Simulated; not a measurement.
# IrRu (R-3m): further runs

One crystal, IrRu, is run at these levels: LDA; tasks: single point, equation of state.

Everything below comes from runs of the program. Logs are shortened: lines on timing, memory, paths and dates and some standing lists are left out, and cuts for length are marked.

### Step 1. The crystal as given

It takes space group R-3m (No. 166, trigonal). Conventional cell: a = 2.696 Å, b = 2.696 Å, c = 13.277 Å, α = 90.00°, β = 90.00°, γ = 120.00°. Ir (site symmetry -3m) has 6 Ir at 2.70 Å and 6 Ru at 2.71 Å as nearest neighbours. Ru (site symmetry -3m) is surrounded by 6 Ru at 2.70 Å and 6 Ir at 2.71 Å.

The cell comes from a database or a generator and needn't be the stable form of this composition.

### Step 2. Single point, LDA, 13.10 Å³/atom (volume scaled by 0.94)

Input file input.yaml:

```yaml
crystal:
  lattice:
    - [1.3206220655, 0.762461505, 4.3354351852]
    - [-1.3206220655, 0.762461505, 4.3354351852]
    - [0.0, -1.52492301, 4.3354351852]
  atoms:
    - { symbol: Ir, position: [0.0, 0.0, 0.0] }
    - { symbol: Ru, position: [0.5, 0.5, 0.5] }
hamiltonian:
  xc: lda
  pseudopotentials: { kind: paw }
kpoints:
  mp_grid: { grid: [11, 11, 11] }
scf:
  occupations: { method: fermi_dirac, width: 0.05 }
output:
  forces: true
  stress: true
  eigenvalues: true
```

Potentials or basis: built-in PAW.

Started as:

```console
$ dft run input.yaml --threads 2 --pin off --max-ram 5632MiB --backend cpu --events-out ev --progress --plain --runs-dir out
```

Output:

```text
Warning: RAYON_NUM_THREADS=2 ignored (pool sized by the plan → 2); use --threads N
basis.fft_grid_basis auto: the FFT boxes are laid along the combinations [[1, 0, -1], [0, 1, -1], [0, 0, 1]] of the cell's own vectors, 2.641, 2.641 and 4.596 Å long. The dense box has 18×18×32 points. Along the cell's own vectors, as sized, it would have 32×32×32, 3.16 times as many. Of the 12 symmetry operations that the crystal satisfies within crystal.symmetry.tolerance (time reversal apart; of a slab, those that keep its plane) the dense box along the cell's own vectors carries 12, and the one as laid loses 8 of those. basis.fft_grid_basis: typed keeps the cell's own vectors: state it where this run's energies or levels are differenced outside the engine with another run's, or held beside a run that keeps those vectors.
Engine: dft, x86_64-unknown-linux-gnu
Pseudopotentials: kind: paw
Pseudopotential: Ir, paw, valence charge 17, recommended cutoff 420 eV (normal), Ir.paw
Pseudopotential: Ru, paw, valence charge 16, recommended cutoff 420 eV (normal), Ru.paw
Functional definition: SPW92
  exchange = slater_x
  correlation = pw_c
Crystal: 2 atoms, lattice volume = 26.193 Å³
Basis set: ecut = 420 eV, 525 PW (Γ), FFT grids on a1−a3, a2−a3, a3
Bands: 21, of which v1, the nominal top of the filled ones, is band 17 counted from 1 (16 counted from 0)
Symmetry: 12 space group operations
Space group: R-3m (ITA 166), of the structure as read, at distance tolerance 3.0e-5 Å
k-points: 146 of 1331
Non-local potential: Ir, projectors of the file, l = 0: 3, l = 1: 2, l = 2: 2, l = 3: 1
Non-local potential: Ru, projectors of the file, l = 0: 3, l = 1: 2, l = 2: 2, l = 3: 1
PAW form: soft (Blöchl's): semilocal exchange-correlation on the pseudo side does not see the compensation charge
PAW frozen core: Ir, regenerated for the run's functional, and the local potential with it (the file was generated under x = pbe(κ = 0.804, μ = 0.2195149727645171), c = pbe(β = 0.06672455060314922))
PAW frozen core: Ru, regenerated for the run's functional, and the local potential with it (the file was generated under x = pbe(κ = 0.804, μ = 0.2195149727645171), c = pbe(β = 0.06672455060314922))
PAW one-centre angular grid: Ir, 590 points (default); XC on 64 Gauss nodes
PAW one-centre angular grid: Ru, 590 points (default); XC on 64 Gauss nodes
Initial density: superposition of atomic densities (neutral atoms: chi_scale 0, normalization atom), corrected by the library's trained network
Initial wavefunctions: pseudopotential atomic-orbital guess
Functional: x = slater, c = lda
SCF iter   1: F=—  HF=-17421.686784 eV  |F-HF|=—  |Δ(HF+E_count)|=         —  Δρ=9.55e-3  dr2=1.72e-2  ethr=1.77e-3  ⟨swp⟩=4.7  Hψ=12134  notcnv=0
preconditioner: auto → none  [metal: Δε(μ)=0.007 eV  Ē_g=8.365 eV  σ=0.050 eV  W_gap=0.03  n_scr=8 (ndim 8)  ℏωp=29.9 eV  f_vac=0.000  D(μ)=1.50/eV (n_scr^D=16)  sad-step TF]
SCF iter   2: F=—  HF=-17421.685840 eV  |F-HF|=—  |Δ(HF+E_count)|=   9.44e-4  Δρ=4.84e-3  dr2=4.36e-3  ethr=5.21e-5  ⟨swp⟩=1.6  Hψ=4562  notcnv=0
SCF iter   3: F=—  HF=-17421.685346 eV  |F-HF|=—  |Δ(HF+E_count)|=   4.94e-4  Δρ=3.48e-4  dr2=2.32e-5  ethr=1.32e-5  ⟨swp⟩=2.3  Hψ=4868  notcnv=0
SCF iter   4: F=—  HF=-17421.685349 eV  |F-HF|=—  |Δ(HF+E_count)|=   2.48e-6  Δρ=9.13e-5  dr2=1.15e-6  ethr=7.02e-8  ⟨swp⟩=2.1  Hψ=4830  notcnv=0
SCF iter   5: F=—  HF=-17421.685349 eV  |F-HF|=—  |Δ(HF+E_count)|=   1.45e-7  Δρ=2.39e-5  dr2=1.27e-7  ethr=3.49e-9  ⟨swp⟩=2.8  Hψ=5988  notcnv=0
SCF iter   6: F=-17421.685349 eV  HF=-17421.685349 eV  |F-HF|=1.36e-9  |Δ(HF+E_count)|=   2.38e-8  Δρ=3.80e-6  dr2=2.01e-9  ethr=3.03e-10  ⟨swp⟩=4.2  Hψ=10054  notcnv=0
SCF 1 converged in 6 iterations: F = -17421.685349 eV  dr2 = 2.01e-9
SCF converged after 6 iterations
Free energy (F): -17421.685349 eV
Harris-Foulkes:  -17421.685349 eV  (|F-HF|=1.36e-9)
Internal energy: -17421.672730 eV  (E = F + TS)
E sigma→0 (E₀):  -17421.679040 eV
Entropy (-TS):   -0.012618 eV (-6.309 meV/atom)
Fermi energy:    26.105758 eV
--- Per-component energies (eV) ---
  E_band       = -95.144887
  E_kinetic    = 1142.684105
  E_local      = -2209.726110  (includes V_loc(G=0)·N_el)
  E_nonlocal   = 428.755214
  E_hartree    = 774.112376
  E_xc         = -458.162338
  E_vxc        = -541.669540  (∫ρ·V_xc dr)
  E_paw        = -12294.973376  (= ΣΔE_a)
  E_vpaw       = -463.411828  (= ΣTr[D̂ρ^β])
  E_aug_tail   = -0.000198  (compensation charges beyond the density's cutoff)
  E_ewald      = -4805.345691
  E_core_change = 0.983287  (= ΣΔE_core)
  E_smearing   = -0.012618  (= −TS)
  E_closure    = 0.000000  (closes the sum)
  Σ components = -17421.685349   (vs F -17421.685349, Δ=0.00e0)
--- Forces (eV/Å), atoms counted from 1 ---
  atom   1  Ir     0.00000000     0.00000000     0.00000000
  atom   2  Ru     0.00000000     0.00000000    -0.00000000
  max |Σ_I F_I| component: 5.89e-29 eV/Å
--- Stress (GPa, compression-positive) ---
       12.579319       0.000000       0.000000
        0.000000      12.579319       0.000000
        0.000000       0.000000       9.619757
  P = ⅓ Tr σ = 11.5928 GPa (115.928 kbar)
--- Band table (eV; the first three rows and the last of 146) ---
  k-point 0: bands = ["-66.9046", "-46.9233", "-23.7403", "-23.3468", "-23.3468", "-17.0046", "-16.4392", "-16.4392", "15.6192", "18.6831", "22.0199", "22.0199", "22.5696", "22.8908", "22.8908", "25.4271", "25.4271", "26.1256", "27.5755", "27.5755", "35.4171"]
  k-point 1: bands = ["-66.8995", "-46.9120", "-23.7287", "-23.4128", "-23.3624", "-16.9982", "-16.5175", "-16.4574", "15.9866", "18.9733", "21.7615", "22.2893", "22.5711", "22.7668", "23.0688", "24.8480", "25.2097", "25.4842", "27.4238", "29.1103", "35.3024"]
  k-point 2: bands = ["-66.8858", "-46.8814", "-23.6974", "-23.5875", "-23.4041", "-16.9811", "-16.7248", "-16.5060", "16.9847", "19.7004", "21.2231", "21.8920", "23.0030", "23.1088", "23.5469", "23.5624", "24.6727", "25.7388", "27.0374", "31.1082", "35.3110"]
  k-point 145: bands = ["-66.8994", "-46.9131", "-23.6950", "-23.4135", "-23.3621", "-17.0573", "-16.5170", "-16.4586", "17.1969", "19.6730", "21.4893", "21.7712", "22.5495", "22.6799", "23.4824", "23.8463", "24.8621", "25.1789", "26.2136", "26.6120", "40.6957"]
```

Run time: 7.2 s. Hardware: 2 threads of AMD EPYC (Zen 3), shared host; peak memory 0.38 GiB.

Results:

```
Free energy            : -17421.6853 eV
Pressure               : 11.6 GPa
Band gap on the k mesh : none (metal or under the smearing width)
```

Caveat: the PAW data sets come from PBE, with cores solved anew for the run's functional, which leaves a small shift of forces and pressure.

### Step 3. Single point, LDA, 13.38 Å³/atom (volume scaled by 0.96)

Changes to input.yaml since step 2:

```diff
@@ -2,5 +2,5 @@
   lattice:
-    - [1.3206220655, 0.762461505, 4.3354351852]
-    - [-1.3206220655, 0.762461505, 4.3354351852]
-    - [0.0, -1.52492301, 4.3354351852]
+    - [1.3299225273, 0.7678311292, 4.3659674249]
+    - [-1.3299225273, 0.7678311292, 4.3659674249]
+    - [0.0, -1.5356622583, 4.3659674249]
   atoms:
```

Potentials or basis: built-in PAW.

Started as:

```console
$ dft run input.yaml --threads 2 --pin off --max-ram 5632MiB --backend cpu --events-out ev --progress --plain --runs-dir out
```

It took 5.6 s on 2 threads of AMD EPYC (Zen 3), shared host; peak memory 0.38 GiB.

It converged, with:

```yaml
Free_energy: -17421.7099 eV
Pressure: 2.7 GPa
Band_gap_on_the_k_mesh: none (metal or under the smearing width)
```

Caveat: the PAW data sets come from PBE, with cores solved anew for the run's functional, which leaves a small shift of forces and pressure.

### Step 4. Single point, LDA, 13.65 Å³/atom (volume scaled by 0.98)

Changes to input.yaml since step 3:

```diff
@@ -2,5 +2,5 @@
   lattice:
-    - [1.3299225273, 0.7678311292, 4.3659674249]
-    - [-1.3299225273, 0.7678311292, 4.3659674249]
-    - [0.0, -1.5356622583, 4.3659674249]
+    - [1.3390946967, 0.7731266836, 4.3960784966]
+    - [-1.3390946967, 0.7731266836, 4.3960784966]
+    - [0.0, -1.5462533672, 4.3960784966]
   atoms:
@@ -19 +19,5 @@
   eigenvalues: true
+  write_density: true
+  write_potential: true
+  elf: true
+  volumetric_format: npy
```

Started as:

```console
$ dft run input.yaml --threads 2 --pin off --max-ram 5632MiB --backend cpu --events-out ev --progress --plain --runs-dir out
```

It took 8.2 s on 2 threads of AMD EPYC (Zen 3), shared host; peak memory 0.39 GiB.

The run converged. Its results:

```
Free energy            : -17421.7055 eV
Pressure               : -5.1 GPa
Band gap on the k mesh : none (metal or under the smearing width)
```

Caveat: the PAW data sets come from PBE, with cores solved anew for the run's functional, which leaves a small shift of forces and pressure.

### Step 5. Single point, LDA, 13.93 Å³/atom

Input file input.yaml:

```yaml
crystal:
  lattice:
    - [1.3481429083, 0.778350671, 4.4257826307]
    - [-1.3481429083, 0.778350671, 4.4257826307]
    - [0.0, -1.556701342, 4.4257826307]
  atoms:
    - { symbol: Ir, position: [0.0, 0.0, 0.0] }
    - { symbol: Ru, position: [0.5, 0.5, 0.5] }
hamiltonian:
  xc: lda
  pseudopotentials: { kind: paw }
kpoints:
  mp_grid: { grid: [11, 11, 11] }
scf:
  occupations: { method: fermi_dirac, width: 0.05 }
output:
  forces: true
  stress: true
  eigenvalues: true
```

Started as:

```console
$ dft run input.yaml --threads 2 --pin off --max-ram 5632MiB --backend cpu --events-out ev --progress --plain --runs-dir out
```

Wall time 6.8 s (2 threads of AMD EPYC (Zen 3), shared host); peak memory 0.39 GiB.

It converged, with:

```yaml
Free_energy: -17421.6754 eV
Pressure: -12.0 GPa
Band_gap_on_the_k_mesh: none (metal or under the smearing width)
```

Caveat: the PAW data sets come from PBE, with cores solved anew for the run's functional, which leaves a small shift of forces and pressure.

### Step 6. Single point, LDA, 14.21 Å³/atom (volume scaled by 1.02)

Changes to input.yaml since step 5:

```diff
@@ -2,5 +2,5 @@
   lattice:
-    - [1.3481429083, 0.778350671, 4.4257826307]
-    - [-1.3481429083, 0.778350671, 4.4257826307]
-    - [0.0, -1.556701342, 4.4257826307]
+    - [1.3570712672, 0.7835054614, 4.4550933036]
+    - [-1.3570712672, 0.7835054614, 4.4550933036]
+    - [0.0, -1.5670109229, 4.4550933036]
   atoms:
@@ -19 +19,5 @@
   eigenvalues: true
+  write_density: true
+  write_potential: true
+  elf: true
+  volumetric_format: npy
```

Potentials or basis: built-in PAW.

Started as:

```console
$ dft run input.yaml --threads 2 --pin off --max-ram 5632MiB --backend cpu --events-out ev --progress --plain --runs-dir out
```

It took 8.2 s on 2 threads of AMD EPYC (Zen 3), shared host; peak memory 0.39 GiB.

The run converged. Its results:

```
Free energy            : -17421.6227 eV
Pressure               : -18.2 GPa
Band gap on the k mesh : none (metal or under the smearing width)
```

Caveat: the PAW data sets come from PBE, with cores solved anew for the run's functional, which leaves a small shift of forces and pressure.

### Step 7. Single point, LDA, 14.49 Å³/atom (volume scaled by 1.04)

Changes to input.yaml since step 6:

```diff
@@ -2,5 +2,5 @@
   lattice:
-    - [1.3570712672, 0.7835054614, 4.4550933036]
-    - [-1.3570712672, 0.7835054614, 4.4550933036]
-    - [0.0, -1.5670109229, 4.4550933036]
+    - [1.3658836652, 0.7885933018, 4.4840232916]
+    - [-1.3658836652, 0.7885933018, 4.4840232916]
+    - [0.0, -1.5771866036, 4.4840232916]
   atoms:
```

Started as:

```console
$ dft run input.yaml --threads 2 --pin off --max-ram 5632MiB --backend cpu --events-out ev --progress --plain --runs-dir out
```

Run time: 7.5 s. Hardware: 2 threads of AMD EPYC (Zen 3), shared host; peak memory 0.4 GiB.

The run converged. Its results:

```yaml
Free_energy: -17421.5498 eV
Pressure: -23.6 GPa
Band_gap_on_the_k_mesh: none (metal or under the smearing width)
```

Caveat: the PAW data sets come from PBE, with cores solved anew for the run's functional, which leaves a small shift of forces and pressure.

### Step 8. Single point, LDA, 14.77 Å³/atom (volume scaled by 1.06)

Input file input.yaml:

```yaml
crystal:
  lattice:
    - [1.3745837958, 0.7936163245, 4.5125847195]
    - [-1.3745837958, 0.7936163245, 4.5125847195]
    - [0.0, -1.587232649, 4.5125847195]
  atoms:
    - { symbol: Ir, position: [0.0, 0.0, 0.0] }
    - { symbol: Ru, position: [0.5, 0.5, 0.5] }
hamiltonian:
  xc: lda
  pseudopotentials: { kind: paw }
kpoints:
  mp_grid: { grid: [11, 11, 11] }
scf:
  occupations: { method: fermi_dirac, width: 0.05 }
output:
  forces: true
  stress: true
  eigenvalues: true
```

Started as:

```console
$ dft run input.yaml --threads 2 --pin off --max-ram 5632MiB --backend cpu --events-out ev --progress --plain --runs-dir out
```

Wall time 5.1 s (2 threads of AMD EPYC (Zen 3), shared host); peak memory 0.39 GiB.

Results (log left out):

| Property | Result |
| --- | --- |
| Free energy | -17421.4593 eV |
| Pressure | -28.3 GPa |
| Band gap on the k mesh | none (metal or under the smearing width) |

Caveat: the PAW data sets come from PBE, with cores solved anew for the run's functional, which leaves a small shift of forces and pressure.

### Step 9. Equation of state, LDA

Potentials or basis: built-in PAW.

No new run: the results of the series are fitted here.

What came out:

```
Equilibrium volume                        : 13.47 Å³/atom
Bulk modulus at fixed shape and positions : 387 GPa
Pressure derivative of the bulk modulus   : 5.0
```

Energy against volume, from the lowest point:
| volume (Å³/atom) | energy (meV/atom) |
| --- | --- |
| 13.096 | 12.30 |
| 13.375 | 0.00 |
| 13.654 | 2.21 |
| 13.932 | 17.25 |
| 14.211 | 43.65 |
| 14.490 | 80.06 |
| 14.768 | 125.31 |

Caveat: the cell was scaled at fixed shape and fractional positions, which overstates the stiffness of a crystal with free parameters, most of all of layers and chains. The run has no spin-orbit coupling, so splittings on Ir are missing.
